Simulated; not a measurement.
# Lu2Ga8Co (P4/mmm): from the first guess to the electronic structure

Task: find the zero-pressure cell of Lu2Ga8Co (P4/mmm) and describe its electrons.

Computed with an electronic-structure code (DFT PBE, scalar-relativistic, plane waves, PAW, unless a step's input says otherwise).

**1. Starting point**

It takes space group P4/mmm (No. 123, tetragonal). Conventional cell: a = 4.146 Å, b = 4.146 Å, c = 10.872 Å, α = 90.00°, β = 90.00°, γ = 90.00°. Lu (site symmetry 4mm) has 12 Ga at 2.92 to 2.95 Å and 1 Co at 3.33 Å as nearest neighbours. Ga (site symmetry 2mm) is surrounded by 2 Co at 2.43 Å and 1 Ga at 2.55 Å. Around Ga (site symmetry mmm) lie 8 Ga at 2.93 to 2.96 Å and 4 Lu at 2.95 Å. Around Ga (site symmetry 4mm) lie 8 Ga at 2.91 to 2.96 Å and 4 Lu at 2.93 Å. Around Co (site symmetry 4/mmm) lie 8 Ga at 2.43 Å.

Structure file:

```cif
data_structure
_symmetry_space_group_name_H-M 'P4/mmm'
_symmetry_Int_Tables_number 123
_cell_length_a 4.1457
_cell_length_b 4.1457
_cell_length_c 10.8722
_cell_angle_alpha 90.000
_cell_angle_beta 90.000
_cell_angle_gamma 90.000
_cell_volume 186.86
loop_
_atom_site_label
_atom_site_type_symbol
_atom_site_symmetry_multiplicity
_atom_site_Wyckoff_symbol
_atom_site_fract_x
_atom_site_fract_y
_atom_site_fract_z
_atom_site_occupancy
Lu1 Lu 2 g 0.00000 0.00000 0.69369 1
Ga1 Ga 4 i 0.50000 0.00000 0.88273 1
Ga2 Ga 2 e 0.50000 0.00000 0.50000 1
Ga3 Ga 2 h 0.50000 0.50000 0.69485 1
Co1 Co 1 a 0.00000 0.00000 0.00000 1
```

**2. Relaxing cell and atoms**

Input file input.yaml:

```yaml
crystal:
  lattice:
    - [4.14574364, 0.0, 0.0]
    - [0.0, 4.14574364, 0.0]
    - [0.0, 0.0, 10.87223199]
  atoms:
    - { symbol: Lu, position: [0.0, 0.0, 0.69368942] }
    - { symbol: Lu, position: [0.0, 0.0, 0.30631058] }
    - { symbol: Ga, position: [0.5, 0.0, 0.88273251] }
    - { symbol: Ga, position: [0.0, 0.5, 0.88273251] }
    - { symbol: Ga, position: [0.5, 0.0, 0.11726749] }
    - { symbol: Ga, position: [0.0, 0.5, 0.11726749] }
    - { symbol: Ga, position: [0.5, 0.0, 0.5] }
    - { symbol: Ga, position: [0.0, 0.5, 0.5] }
    - { symbol: Ga, position: [0.5, 0.5, 0.69485226] }
    - { symbol: Ga, position: [0.5, 0.5, 0.30514774] }
    - { symbol: Co, position: [0.0, 0.0, 0.0] }
basis:
  ecutwfc: 420
  ecutrho_ratio: 4
kpoints:
  mp_grid: { grid: [8, 8, 4] }
hamiltonian:
  xc: pbe
scf:
  occupations: { method: gaussian, width: 0.05 }
output:
  forces: true
  stress: true
  eigenvalues: true
relax:
  f_tol: 0.01
  max_steps: 60
  cell: { stress_tol: 0.04 }
```

Started as:

```console
$ dft run input.yaml --threads 2 --pin off --max-ram 5120MiB --backend cpu --events-out ev --progress --plain --runs-dir out
```

Further steps of the session: A single point with the electronic structure.

What does the calculation give? Wanted: space group; conventional cell; volume; pressure; gap; states at the Fermi level.

**Answer**, as computed:

| quantity | value |
| --- | --- |
| space group | P4/mmm (No. 123) |
| conventional cell | a = 4.201 Å, b = 4.201 Å, c = 10.988 Å, α = 90.00°, β = 90.00°, γ = 90.00° |
| volume | 17.631 Å³/atom |
| pressure | 0.00 GPa |
| gap | none (metal) |
| states at the Fermi level | 4.0 per eV per cell |

In words: Over the one relaxation shown the cell moved from 16.99 to 17.63 Å³/atom, a change of +3.8 %, where the pressure is zero within 0.01 GPa. There is no gap at this level of theory; the largest share of the states at the Fermi level is Ga 4p (44 % of the projected weight). Against the measured lattice constant a of Lu2Ga8Co, 4.181 Å (powder; “Anisotropic magnetization studies of R2 Co Ga8 (R = Gd, Tb, Dy, Ho, Er, Tm, Y and Lu) single crystals”, 2008, arxiv:0801.4518), the calculated 4.201 Å is off by +0.5 %. The calculation is for 0 K without zero-point motion. Against the measured lattice constant c of Lu2Ga8Co, 10.903 Å (powder; “Anisotropic magnetization studies of R2 Co Ga8 (R = Gd, Tb, Dy, Ho, Er, Tm, Y and Lu) single crystals”, 2008, arxiv:0801.4518), the calculated 10.988 Å is off by +0.8 %. Spin polarisation wasn't allowed in this run. Spin–orbit coupling is left out, though the cell holds Lu; it splits the 4f levels.

**Sources of the measured values.**

From “Anisotropic magnetization studies of R2 Co Ga8 (R = Gd, Tb, Dy, Ho, Er, Tm, Y and Lu) single crystals”, 2008, arxiv:0801.4518, for a powder of Lu2Ga8Co: lattice constant a 4.181 Å; lattice constant c 10.903 Å.

Wall time of the runs with 11 atoms in the input: PBE single point, 2.1 min; PBE cell relaxation, 2.9 min. They ran on 2 threads of Intel Xeon Platinum 8488C (Sapphire Rapids). This isn't a like-for-like benchmark. The hosts were shared, and the program was a development build.
